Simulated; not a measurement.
# Au: scans of the energy surface, part 2 of 3

The task, for Au: break the symmetry and see whether a relaxation comes back and disturb the structure and relax it again.

DFT PBE, scalar-relativistic, plane waves, PAW.

### Step 7. Relaxing from there

Input file input.yaml:

```yaml
crystal:
  lattice:
    - [1.4327106727, -2.5703810381, 0.0]
    - [1.4327106727, 2.5703810381, 0.0]
    - [0.0, 0.0, 4.8921328885]
  atoms:
    - { symbol: Au, position: [0.6501824122, 0.3332787908, 0.2524473582] }
    - { symbol: Au, position: [0.3498175878, 0.6667212092, 0.7475526418] }
basis:
  ecutwfc: 420
kpoints:
  mp_grid: { grid: [14, 14, 8] }
hamiltonian:
  xc: pbe
scf:
  occupations: { method: gaussian, width: 0.15 }
output:
  forces: true
  stress: true
  eigenvalues: true
  write_density: true
  write_potential: true
  elf: true
  volumetric_format: npy
relax:
  adjacent_minimum: "off"
  f_tol: 0.01
  max_steps: 80
  cell: { stress_tol: 0.1 }
```

On the command line:

```sh
$ dft run input.yaml --threads 1 --pin off --max-ram 2560MiB --backend cpu --events-out ev --progress --plain --runs-dir out
```

Log:

```text
Warning: RAYON_NUM_THREADS=1 ignored (pool sized by the plan → 1); use --threads N
Engine: dft, aarch64-unknown-linux-gnu
Pseudopotentials: kind: paw
Pseudopotential: Au, paw, valence charge 19, recommended cutoff 420 eV (normal), Au.paw
Functional definition: PBE
  parameter kappa = 0.804
  parameter beta = 0.06672455060314922
  exchange = pbe_x(kappa = kappa, mu = beta*pi^2/3)
  correlation = pbe_c(beta = beta)
Crystal: 2 atoms, lattice volume = 36.032 Å³
Basis set: ecut = 420 eV, 701 PW (Γ), exchange–correlation on 40×40×72 points (8 copies of the dense FFT grid, shifted against one another)
Bands: 23, of which v1, the nominal top of the filled ones, is band 19 counted from 1 (18 counted from 0)
Symmetry: 2 space group operations
Space group: P-1 (ITA 2), of the structure as read, at distance tolerance 3.3e-5 Å
k-points: 788 of 1568
Non-local potential: Au, projectors of the file, l = 0: 3, l = 1: 2, l = 2: 2, l = 3: 1
PAW form: soft (Blöchl's): semilocal exchange-correlation on the pseudo side does not see the compensation charge
PAW one-centre angular grid: Au, 590 points (default); XC on 64 Gauss nodes
Initial density: superposition of atomic densities (neutral atoms: chi_scale 0, normalization atom), corrected by the library's trained network
Initial wavefunctions: pseudopotential atomic-orbital guess
Functional: x = pbe(κ = 0.804, μ = 0.2195149727645171), c = pbe(β = 0.06672455060314922)
SCF iter   1: F=—  HF=-26298.635147 eV  |F-HF|=—  |Δ(HF+E_count)|=         —  Δρ=2.18e-3  dr2=4.50e-4  ethr=1.77e-3  ⟨swp⟩=4.4  Hψ=66508  notcnv=0
preconditioner: auto → Kerker (q_TF=auto, 2.753 Å⁻¹)  [metal: Δε(μ)=0.016 eV  Ē_g=10.569 eV  σ=0.150 eV  W_gap=0.06  n_scr=10 (ndim 8)  ℏωp=29.0 eV  f_vac=0.000  D(μ)=0.72/eV (n_scr^D=2)]
SCF iter   2: F=—  HF=-26298.636609 eV  |F-HF|=—  |Δ(HF+E_count)|=   1.46e-3  Δρ=1.25e-3  dr2=1.58e-4  ethr=1.18e-6  ⟨swp⟩=3.1  Hψ=42068  notcnv=0
SCF iter   3: F=—  HF=-26298.636881 eV  |F-HF|=—  |Δ(HF+E_count)|=   2.71e-4  Δρ=9.65e-5  dr2=1.25e-6  ethr=4.17e-7  ⟨swp⟩=2.0  Hψ=26678  notcnv=0
SCF iter   4: F=—  HF=-26298.636879 eV  |F-HF|=—  |Δ(HF+E_count)|=   1.73e-6  Δρ=2.74e-5  dr2=1.08e-7  ethr=3.30e-9  ⟨swp⟩=2.0  Hψ=25744  notcnv=0
iter 5 did not close the SCF: its close was put off for the readings that it lacked (scf_convergence_deferred on its scf_iter line)
SCF iter   5: F=-26298.636879 eV  HF=-26298.636879 eV  |F-HF|=7.79e-10  |Δ(HF+E_count)|=   8.68e-8  Δρ=4.66e-6  dr2=5.32e-9  ethr=2.85e-10  ⟨swp⟩=2.2  Hψ=25507  notcnv=0
SCF iter   6: F=-26298.636879 eV  HF=-26298.636879 eV  |F-HF|=6.91e-11  |Δ(HF+E_count)|=   1.36e-9  Δρ=1.09e-6  dr2=3.12e-10  ethr=1.40e-11  ⟨swp⟩=4.7  Hψ=96401  notcnv=0
SCF 1 converged in 6 iterations: F = -26298.636879 eV  dr2 = 3.12e-10
relax step   1: F+E_penalty+E_count = -26298.63687896 eV  Δ(F+E_penalty+E_count) = +0.000e0 eV  max|allowed force component| = 1.508e-1 eV/Å  Δτ_max = 0.0000 Å  P = +0.045 GPa  Ω = 36.032 Å³  (6 SCF iters, dr2 threshold 1.00e-7 eV, accepted)
Crystal: 2 atoms, lattice volume = 35.994 Å³
Basis set: ecut = 420 eV, 703 PW (Γ), exchange–correlation on 40×40×72 points (8 copies of the dense FFT grid, shifted against one another)
Initial density: handed on by an earlier stage of this run
Initial wavefunctions: those handed on with the density
iter 1 solved again at ethr=4.35e-6 eV; its pass at ethr=3.10e-3 eV (dr2=1.65e-3 eV) is discarded
SCF iter   1: F=—  HF=-26298.634052 eV  |F-HF|=—  |Δ(HF+E_count)|=         —  Δρ=2.75e-3  dr2=1.57e-3  ethr=4.35e-6  ⟨swp⟩=2.1  Hψ=84683  notcnv=0
preconditioner: auto → Kerker (q_TF=auto, 2.753 Å⁻¹)  [metal: Δε(μ)=0.011 eV  Ē_g=10.579 eV  σ=0.150 eV  W_gap=0.04  n_scr=10 (ndim 8)  ℏωp=29.0 eV  f_vac=0.000  D(μ)=0.70/eV (n_scr^D=2)]
SCF iter   2: F=—  HF=-26298.633869 eV  |F-HF|=—  |Δ(HF+E_count)|=   1.83e-4  Δρ=1.56e-3  dr2=5.19e-4  ethr=4.13e-6  ⟨swp⟩=1.0  Hψ=18124  notcnv=0
SCF iter   3: F=—  HF=-26298.633784 eV  |F-HF|=—  |Δ(HF+E_count)|=   8.46e-5  Δρ=1.00e-4  dr2=2.15e-6  ethr=1.37e-6  ⟨swp⟩=2.0  Hψ=26103  notcnv=0
SCF iter   4: F=—  HF=-26298.633782 eV  |F-HF|=—  |Δ(HF+E_count)|=   1.78e-6  Δρ=2.45e-5  dr2=1.72e-7  ethr=5.26e-10  ⟨swp⟩=9.8  Hψ=128122  notcnv=0
SCF iter   5: F=-26298.633782 eV  HF=-26298.633782 eV  |F-HF|=1.91e-9  |Δ(HF+E_count)|=   6.30e-9  Δρ=5.36e-6  dr2=8.85e-9  ethr=4.52e-10  ⟨swp⟩=5.5  Hψ=108367  notcnv=0
SCF 2 converged in 5 iterations: F = -26298.633782 eV  dr2 = 8.85e-9
relax step   2: F+E_penalty+E_count = -26298.63378242 eV  Δ(F+E_penalty+E_count) = +3.097e-3 eV  max|allowed force component| = 2.683e-1 eV/Å  Δτ_max = 0.0370 Å  P = +0.260 GPa  Ω = 35.994 Å³  energy of the carried Pulay correction = +1.249e-5 eV  (5 SCF iters, dr2 threshold 2.00e-7 eV, rejected (line search))
Crystal: 2 atoms, lattice volume = 36.056 Å³
iter 1 solved again at ethr=1.09e-6 eV; its pass at ethr=3.10e-3 eV (dr2=4.14e-4 eV) is discarded
SCF iter   1: F=—  HF=-26298.639337 eV  |F-HF|=—  |Δ(HF+E_count)|=         —  Δρ=1.48e-3  dr2=4.10e-4  ethr=1.09e-6  ⟨swp⟩=2.1  Hψ=83988  notcnv=0
preconditioner: auto → Kerker (q_TF=auto, 2.752 Å⁻¹)  [metal: Δε(μ)=0.019 eV  Ē_g=10.562 eV  σ=0.150 eV  W_gap=0.07  n_scr=10 (ndim 8)  ℏωp=29.0 eV  f_vac=0.000  D(μ)=0.71/eV (n_scr^D=2)]
SCF iter   2: F=—  HF=-26298.639307 eV  |F-HF|=—  |Δ(HF+E_count)|=   2.92e-5  Δρ=8.28e-4  dr2=1.30e-4  ethr=1.08e-6  ⟨swp⟩=1.0  Hψ=18124  notcnv=0
SCF iter   3: F=—  HF=-26298.639297 eV  |F-HF|=—  |Δ(HF+E_count)|=   1.03e-5  Δρ=4.45e-5  dr2=4.04e-7  ethr=3.43e-7  ⟨swp⟩=2.0  Hψ=25205  notcnv=0
SCF iter   4: F=—  HF=-26298.639293 eV  |F-HF|=—  |Δ(HF+E_count)|=   4.14e-6  Δρ=1.20e-5  dr2=2.98e-8  ethr=1.06e-9  ⟨swp⟩=2.0  Hψ=31454  notcnv=0
SCF iter   5: F=—  HF=-26298.639293 eV  |F-HF|=—  |Δ(HF+E_count)|=   1.10e-8  Δρ=3.02e-6  dr2=4.08e-9  ethr=7.86e-11  ⟨swp⟩=2.6  Hψ=32250  notcnv=0
SCF iter   6: F=—  HF=-26298.639293 eV  |F-HF|=—  |Δ(HF+E_count)|=  2.87e-10  Δρ=8.92e-7  dr2=1.99e-10  ethr=1.07e-11  ⟨swp⟩=2.1  Hψ=26430  notcnv=0
SCF iter   7: F=-26298.639293 eV  HF=-26298.639293 eV  |F-HF|=1.09e-11  |Δ(HF+E_count)|=  7.28e-12  Δρ=1.68e-7  dr2=1.37e-11  ethr=1.00e-12  ⟨swp⟩=5.3  Hψ=76297  notcnv=0
SCF 3 converged in 7 iterations: F = -26298.639293 eV  dr2 = 1.37e-11
relax step   3: F+E_penalty+E_count = -26298.63929311 eV  Δ(F+E_penalty+E_count) = -2.414e-3 eV  max|allowed force component| = 1.275e-2 eV/Å  Δτ_max = 0.0182 Å  P = -0.110 GPa  Ω = 36.056 Å³  energy of the carried Pulay correction = -7.964e-6 eV  (7 SCF iters, accepted)
Crystal: 2 atoms, lattice volume = 36.014 Å³
iter 1 solved again at ethr=2.38e-7 eV; its pass at ethr=3.10e-3 eV (dr2=9.06e-5 eV) is discarded
SCF iter   1: F=—  HF=-26298.639523 eV  |F-HF|=—  |Δ(HF+E_count)|=         —  Δρ=5.99e-4  dr2=9.50e-5  ethr=2.38e-7  ⟨swp⟩=2.3  Hψ=82019  notcnv=0
preconditioner: auto → Kerker (q_TF=auto, 2.753 Å⁻¹)  [metal: Δε(μ)=0.029 eV  Ē_g=10.574 eV  σ=0.150 eV  W_gap=0.11  n_scr=10 (ndim 8)  ℏωp=29.0 eV  f_vac=0.000  D(μ)=0.70/eV (n_scr^D=2)]
SCF iter   2: F=—  HF=-26298.639503 eV  |F-HF|=—  |Δ(HF+E_count)|=   2.04e-5  Δρ=3.49e-4  dr2=3.30e-5  ethr=2.38e-7  ⟨swp⟩=1.0  Hψ=18124  notcnv=0
SCF iter   3: F=—  HF=-26298.639492 eV  |F-HF|=—  |Δ(HF+E_count)|=   1.05e-5  Δρ=3.31e-5  dr2=2.97e-7  ethr=8.69e-8  ⟨swp⟩=2.0  Hψ=26659  notcnv=0
SCF iter   4: F=-26298.639492 eV  HF=-26298.639492 eV  |F-HF|=3.74e-9  |Δ(HF+E_count)|=   4.44e-8  Δρ=1.05e-5  dr2=1.73e-8  ethr=2.23e-10  ⟨swp⟩=8.1  Hψ=115002  notcnv=0
SCF 4 converged in 4 iterations: F = -26298.639492 eV  dr2 = 1.73e-8
relax step   4: F+E_penalty+E_count = -26298.63949236 eV  Δ(F+E_penalty+E_count) = -1.993e-4 eV  max|allowed force component| = 1.308e-2 eV/Å  Δτ_max = 0.0066 Å  P = +0.044 GPa  Ω = 36.014 Å³  energy of the carried Pulay correction = +5.887e-6 eV  (4 SCF iters, dr2 threshold 8.49e-8 eV, accepted)
Crystal: 2 atoms, lattice volume = 36.025 Å³
Basis set: ecut = 420 eV, 705 PW (Γ), exchange–correlation on 40×40×72 points (8 copies of the dense FFT grid, shifted against one another)
iter 1 solved again at ethr=7.55e-7 eV; its pass at ethr=3.10e-3 eV (dr2=2.87e-4 eV) is discarded
SCF iter   1: F=—  HF=-26298.639748 eV  |F-HF|=—  |Δ(HF+E_count)|=         —  Δρ=1.09e-3  dr2=3.03e-4  ethr=7.55e-7  ⟨swp⟩=2.3  Hψ=81990  notcnv=0
preconditioner: auto → Kerker (q_TF=auto, 2.753 Å⁻¹)  [metal: Δε(μ)=0.010 eV  Ē_g=10.569 eV  σ=0.150 eV  W_gap=0.04  n_scr=10 (ndim 8)  ℏωp=29.0 eV  f_vac=0.000  D(μ)=0.68/eV (n_scr^D=2)]
SCF iter   2: F=—  HF=-26298.639689 eV  |F-HF|=—  |Δ(HF+E_count)|=   5.85e-5  Δρ=6.38e-4  dr2=1.07e-4  ethr=7.55e-7  ⟨swp⟩=1.0  Hψ=18124  notcnv=0
SCF iter   3: F=—  HF=-26298.639653 eV  |F-HF|=—  |Δ(HF+E_count)|=   3.60e-5  Δρ=5.59e-5  dr2=7.68e-7  ethr=2.82e-7  ⟨swp⟩=2.0  Hψ=26614  notcnv=0
SCF iter   4: F=—  HF=-26298.639648 eV  |F-HF|=—  |Δ(HF+E_count)|=   4.78e-6  Δρ=1.49e-5  dr2=3.99e-8  ethr=2.02e-9  ⟨swp⟩=2.0  Hψ=26937  notcnv=0
SCF iter   5: F=-26298.639648 eV  HF=-26298.639648 eV  |F-HF|=4.87e-10  |Δ(HF+E_count)|=   5.29e-9  Δρ=2.57e-6  dr2=1.05e-9  ethr=8.22e-11  ⟨swp⟩=7.6  Hψ=100455  notcnv=0
SCF 5 converged in 5 iterations: F = -26298.639648 eV  dr2 = 1.05e-9
relax step   5: F+E_penalty+E_count = -26298.63964820 eV  Δ(F+E_penalty+E_count) = -1.558e-4 eV  max|allowed force component| = 1.076e-3 eV/Å  Δτ_max = 0.0120 Å  P = -0.005 GPa  Ω = 36.025 Å³  energy of the carried Pulay correction = +2.038e-6 eV  (5 SCF iters, dr2 threshold 3.13e-8 eV, accepted)
Initial wavefunctions: pseudopotential atomic-orbital guess (no wavefunctions were taken with the density)
iter 1 solved again at ethr=7.73e-10 eV; its pass at ethr=3.10e-3 eV (dr2=2.94e-7 eV) is discarded
SCF iter   1: F=—  HF=-26298.639639 eV  |F-HF|=—  |Δ(HF+E_count)|=         —  Δρ=7.97e-5  dr2=4.96e-8  ethr=7.73e-10  ⟨swp⟩=4.1  Hψ=131410  notcnv=0
preconditioner: auto → Kerker (q_TF=auto, 2.753 Å⁻¹)  [metal: Δε(μ)=0.010 eV  Ē_g=10.569 eV  σ=0.150 eV  W_gap=0.04  n_scr=10 (ndim 8)  ℏωp=29.0 eV  f_vac=0.000  D(μ)=0.69/eV (n_scr^D=2)]
SCF iter   2: F=—  HF=-26298.639643 eV  |F-HF|=—  |Δ(HF+E_count)|=   3.74e-6  Δρ=4.05e-5  dr2=1.29e-8  ethr=1.31e-10  ⟨swp⟩=1.0  Hψ=18124  notcnv=0
SCF iter   3: F=-26298.639645 eV  HF=-26298.639645 eV  |F-HF|=2.18e-11  |Δ(HF+E_count)|=   2.28e-6  Δρ=3.79e-7  dr2=3.63e-11  ethr=1.00e-12  ⟨swp⟩=5.8  Hψ=97469  notcnv=0
SCF 6 converged in 3 iterations: F = -26298.639645 eV  dr2 = 3.63e-11
relax step   6: F+E_penalty+E_count = -26298.63964550 eV  Δ(F+E_penalty+E_count) = +2.702e-6 eV  max|allowed force component| = 1.077e-3 eV/Å  Δτ_max = 0.0000 Å  P = -0.005 GPa  Ω = 36.025 Å³  stress off target by 1.59e-2 GPa  SCF on the basis re-selected at this cell (its energy is not comparable with the rows above)  (3 SCF iters)
basis re-selected at this cell: Δ(F+E_penalty+E_count) = +2.702e-6 eV, ΔP = +0.000 GPa vs the last step (what re-selecting the basis moved, of the pressure what is left beyond the Pulay correction that the steps carried, after the strain that the cell walked since its last selection, with what the two solves' SCF thresholds leave and, on support functions, any second-order correction that the steps lacked; it is no measure of the basis error at this ecutwfc). This SCF's stress stands 1.59e-2 GPa from its target on what of the cell is left free (relax.cell.stress_tol is 1.00e-1 GPa) and its largest allowed force component is 1.08e-3 eV/Å (relax.f_tol is 1.00e-2 eV/Å): within both
SCF converged after 3 iterations
Free energy (F): -26298.639645 eV
Harris-Foulkes:  -26298.639645 eV  (|F-HF|=2.18e-11)
Internal energy: -26298.631926 eV  (E = F + TS)
E sigma→0 (E₀):  -26298.635786 eV
Entropy (-TS):   -0.007720 eV (-3.860 meV/atom)
Fermi energy:    19.135445 eV
--- Per-component energies (eV) ---
  E_band       = -461.346559
  E_kinetic    = 1208.253720
  E_local      = -3574.977102  (includes V_loc(G=0)·N_el)
  E_nonlocal   = 148.742736
  E_hartree    = 1514.687788
  E_xc         = -455.313727
  E_vxc        = -549.501723  (∫ρ·V_xc dr)
  E_paw        = -19413.516357  (= ΣΔE_a)
  E_vpaw       = -723.242500  (= ΣTr[D̂ρ^β])
  E_aug_tail   = 0.002815  (compensation charges beyond the density's cutoff)
  E_ewald      = -5726.511799
  E_smearing   = -0.007720  (= −TS)
  E_closure    = -0.000000  (closes the sum)
  Σ components = -26298.639645   (vs F -26298.639645, Δ=0.00e0)
--- Forces (eV/Å), atoms counted from 1 ---
  atom   1  Au     0.00107694    -0.00046179     0.00000892
  atom   2  Au    -0.00107694     0.00046179    -0.00000892
  max |Σ_I F_I| component: 0.00e0 eV/Å
--- Stress (GPa, compression-positive) ---
       -0.012849      -0.004399      -0.000822
       -0.004399      -0.009574      -0.000160
       -0.000822      -0.000160       0.006425
  P = ⅓ Tr σ = -0.0053 GPa (-0.053 kbar)
--- Band table (eV; the first three rows and the last of 788) ---
  k-point 0: bands = ["-86.1007", "-86.0931", "-37.6248", "-37.4985", "-37.4864", "-37.4774", "-37.4643", "-37.4613", "9.8533", "12.2412", "14.5682", "14.6013", "14.9655", "15.0869", "15.3292", "15.6424", "15.8546", "16.9981", "17.0300", "18.2708", "21.6143", "33.5722", "34.8213"]
  k-point 1: bands = ["-86.1004", "-86.0934", "-37.6188", "-37.4977", "-37.4855", "-37.4782", "-37.4705", "-37.4623", "9.9773", "12.2334", "14.5425", "14.5801", "14.9278", "15.0495", "15.2922", "15.7305", "15.9486", "16.9877", "17.0037", "17.4505", "22.6789", "33.3213", "34.9480"]
  k-point 2: bands = ["-86.0996", "-86.0942", "-37.6015", "-37.4954", "-37.4880", "-37.4827", "-37.4805", "-37.4650", "10.3360", "12.1754", "14.4840", "14.5489", "14.8310", "14.9900", "15.1994", "15.9511", "16.1528", "16.1681", "16.9141", "16.9443", "24.7332", "32.8059", "34.6353"]
  k-point 787: bands = ["-86.0912", "-86.0912", "-37.6262", "-37.6261", "-37.5186", "-37.5186", "-37.5104", "-37.5104", "12.5485", "12.5485", "13.5677", "13.5677", "15.9870", "15.9870", "16.8845", "16.8845", "17.3428", "17.3428", "19.4574", "19.4574", "22.5743", "22.5744", "31.8522"]
--- Relaxed structure (5 steps of the walk, 4 accepted, 1 SCFs on fresh bases) ---
  F+E_penalty+E_count = -26298.63964550 eV   max|allowed force component| = 1.077e-3 eV/Å   (the final SCF, on the basis selected at the relaxed cell)
  cell:  # Å, volume = 36.0255 Å³
    - [1.4304810252746123, -2.574863928188275, 2.3499478940266705e-5]
    - [1.4331733370042612, 2.5763646020930877, 4.0370127313239345e-5]
    - [0.00010904455703519035, 1.6054711836955184e-5, 4.884365133475301]
  atoms:
    - { symbol: Au, position: [0.6620751318236988, 0.33644183972284386, 0.249999834135965] }
    - { symbol: Au, position: [0.33792486817630113, 0.6635581602771562, 0.7500001658640352] }
```

Run time: 2.9 min. Hardware: 1 thread of Arm Neoverse V2, shared host; peak memory 0.74 GiB.

Step by step:

| step | E - E(step 1) (eV/cell) | largest force component (eV/Å) | pressure (GPa) | volume (Å³) |
| --- | --- | --- | --- | --- |
| 1 | 0.0000 | 0.1508 | 0.04 | 36.03 |
| 2 | 0.0031 | 0.2683 | 0.26 | 35.99 |
| 3 | -0.0024 | 0.0127 | -0.11 | 36.06 |
| 4 | -0.0026 | 0.0131 | 0.04 | 36.01 |
| 5 | -0.0028 | 0.0011 | -0.01 | 36.03 |
| 6 | -0.0028 | 0.0011 | -0.01 | 36.03 |

Step 1 is the start. Step 6 repeats the geometry before it on a plane-wave basis chosen anew for that cell, so its energy need not be comparable with the rows above. Step 2 was tried and not accepted.

|  | before | after | change |
| --- | --- | --- | --- |
| a (Å) | 2.943 | 2.946 | +0.1 % |
| b (Å) | 2.943 | 2.948 | +0.2 % |
| c (Å) | 4.892 | 4.884 | -0.2 % |
| γ (°) | 121.73 | 121.86 | +0.1 % |
| volume (Å³/atom) | 18.02 | 18.01 | 0.0 % |
| shortest distance (Å) | 2.865 | 2.864 | -0.1 % |
| space group (0.01 Å) | P-1 | Cmcm | changed |

The maps below are laid out on this run's own conventional cell (a, b, c = 2.864, 5.151, 4.884 Å).

Density in a lattice plane of the grid's cell (edges 5.15 and 4.88 Å, at 0.001 of the third edge), which holds Au.

Values in e/Å³, 12 rows by 12 columns:
```
 0.11  0.14  0.17  0.18  0.18  0.20  0.42  1.25  2.11  1.15  0.36  0.14
 0.16  0.21  0.25  0.21  0.18  0.26  1.12  5.94  9.06  5.41  1.05  0.23
 0.18  0.25  0.30  0.24  0.19  0.31  1.92  9.23 14.47  8.47  1.73  0.28
 0.16  0.21  0.25  0.21  0.17  0.26  1.13  5.94  9.06  5.41  1.05  0.23
 0.11  0.14  0.17  0.18  0.17  0.20  0.42  1.27  2.12  1.16  0.36  0.14
 0.09  0.11  0.17  0.28  0.34  0.30  0.25  0.30  0.34  0.28  0.17  0.11
 0.11  0.14  0.36  1.16  2.12  1.27  0.42  0.20  0.17  0.18  0.17  0.14
 0.16  0.23  1.05  5.41  9.06  5.94  1.13  0.26  0.17  0.21  0.25  0.21
 0.18  0.28  1.73  8.47 14.47  9.23  1.92  0.31  0.19  0.24  0.30  0.25
 0.16  0.23  1.05  5.41  9.06  5.94  1.12  0.26  0.18  0.21  0.25  0.21
 0.11  0.14  0.36  1.15  2.11  1.25  0.42  0.20  0.18  0.18  0.17  0.14
 0.09  0.11  0.17  0.27  0.35  0.29  0.25  0.29  0.35  0.27  0.17  0.11
```
Columns run along the first of these edges and rows up along the second, over one cell in 12 and 12 even steps from the bottom left corner. Atoms in the plane (fractional): Au at (0.34, 0.25), Au at (0.66, 0.75).

ELF in the same plane.

Values, 12 rows by 12 columns:
```
0.13 0.15 0.17 0.18 0.18 0.19 0.26 0.40 0.45 0.39 0.25 0.16
0.17 0.19 0.20 0.19 0.18 0.21 0.39 0.57 0.62 0.55 0.36 0.21
0.19 0.21 0.22 0.20 0.18 0.22 0.44 0.62 0.77 0.61 0.42 0.22
0.17 0.19 0.20 0.19 0.18 0.21 0.39 0.57 0.62 0.55 0.36 0.21
0.13 0.15 0.17 0.18 0.18 0.19 0.26 0.40 0.45 0.38 0.25 0.16
0.10 0.13 0.17 0.22 0.23 0.22 0.19 0.22 0.23 0.22 0.17 0.13
0.13 0.16 0.25 0.38 0.45 0.40 0.26 0.19 0.18 0.18 0.17 0.15
0.17 0.21 0.36 0.55 0.62 0.57 0.39 0.21 0.18 0.19 0.20 0.19
0.19 0.22 0.42 0.61 0.77 0.62 0.44 0.22 0.18 0.20 0.22 0.21
0.17 0.21 0.36 0.55 0.62 0.57 0.39 0.21 0.18 0.19 0.20 0.19
0.13 0.16 0.25 0.39 0.45 0.40 0.26 0.19 0.18 0.18 0.17 0.15
0.10 0.13 0.17 0.22 0.23 0.22 0.19 0.22 0.23 0.22 0.17 0.13
```
Columns run along the first of these edges and rows up along the second, over one cell in 12 and 12 even steps from the bottom left corner. Atoms in the plane (fractional): Au at (0.34, 0.25), Au at (0.66, 0.75).

Both are smooth fields of the valence electrons: close to the nuclei they are not physical.

### Step 8. Changed: ecutwfc 600 eV

Input file input.yaml:

```yaml
crystal:
  lattice:
    - [1.4304810253, -2.5748639282, 2.34995e-05]
    - [1.433173337, 2.5763646021, 4.03701e-05]
    - [0.0001090446, 1.60547e-05, 4.8843651335]
  atoms:
    - { symbol: Au, position: [0.6620751318, 0.3364418397, 0.2499998341] }
    - { symbol: Au, position: [0.3379248682, 0.6635581603, 0.7500001659] }
basis:
  ecutwfc: "600 eV"
kpoints:
  mp_grid: { grid: [14, 14, 8] }
hamiltonian:
  xc: pbe
scf:
  occupations: { method: gaussian, width: 0.15 }
output:
  forces: true
  eigenvalues: true
  stress: true
```

On the command line:

```sh
$ dft run input.yaml --threads 1 --pin off --max-ram 2560MiB --backend cpu --events-out ev --progress --plain --runs-dir out
```

Log (excerpt; [...] marks lines left out):

```text
Warning: 2 symmetry operations that the atoms keep within the bar at which the run's group was sought (crystal.symmetry.tolerance 1.0e-5, or twice it) were not taken beside the 2 unitary ones that the detection took (of a slab, those that keep its plane). If the more symmetric cell is [...]
Warning: RAYON_NUM_THREADS=1 ignored (pool sized by the plan → 1); use --threads N
[...]
Pseudopotentials: kind: paw
Pseudopotential: Au, paw, valence charge 19, recommended cutoff 420 eV (normal), Au.paw
Functional definition: PBE
[...]
Crystal: 2 atoms, lattice volume = 36.025 Å³
[...]
SCF converged after 6 iterations
Free energy (F): -26298.642257 eV
[...]
E sigma→0 (E₀):  -26298.638397 eV
Entropy (-TS):   -0.007720 eV (-3.860 meV/atom)
Fermi energy:    19.135085 eV
[...]
--- Forces (eV/Å), atoms counted from 1 ---
  atom   1  Au     0.00106954    -0.00042713     0.00000921
  atom   2  Au    -0.00106954     0.00042713    -0.00000921
[...]
--- Stress (GPa, compression-positive) ---
       -0.015981      -0.004365      -0.000818
       -0.004365      -0.008823      -0.000157
       -0.000818      -0.000157       0.010030
  P = ⅓ Tr σ = -0.0049 GPa (-0.049 kbar)
--- Band table (eV; the first three rows and the last of 788) ---
[... band rows left out ...]
[...]
```

It took 34 s on 1 thread of Arm Neoverse V2, shared host; peak memory 0.93 GiB.

| run | ending | energy change | pressure (GPa) | gap (eV) | force (eV/Å) | cycles | time |
| --- | --- | --- | --- | --- | --- | --- | --- |
| step 7 | converged | 0 | 0.0 | 0.00 | 0.00 | - | 2.9 min |
| variant | converged | -1.3 meV/atom | 0.0 | 0.00 | 0.00 | 6 | 34 s |

Changing the cutoff moves the energy by -1.3 meV/atom. More plane waves (600 against 420 eV) lower the energy, so the reference carries about that much basis error.

(Part 2 of 3 ends here.)
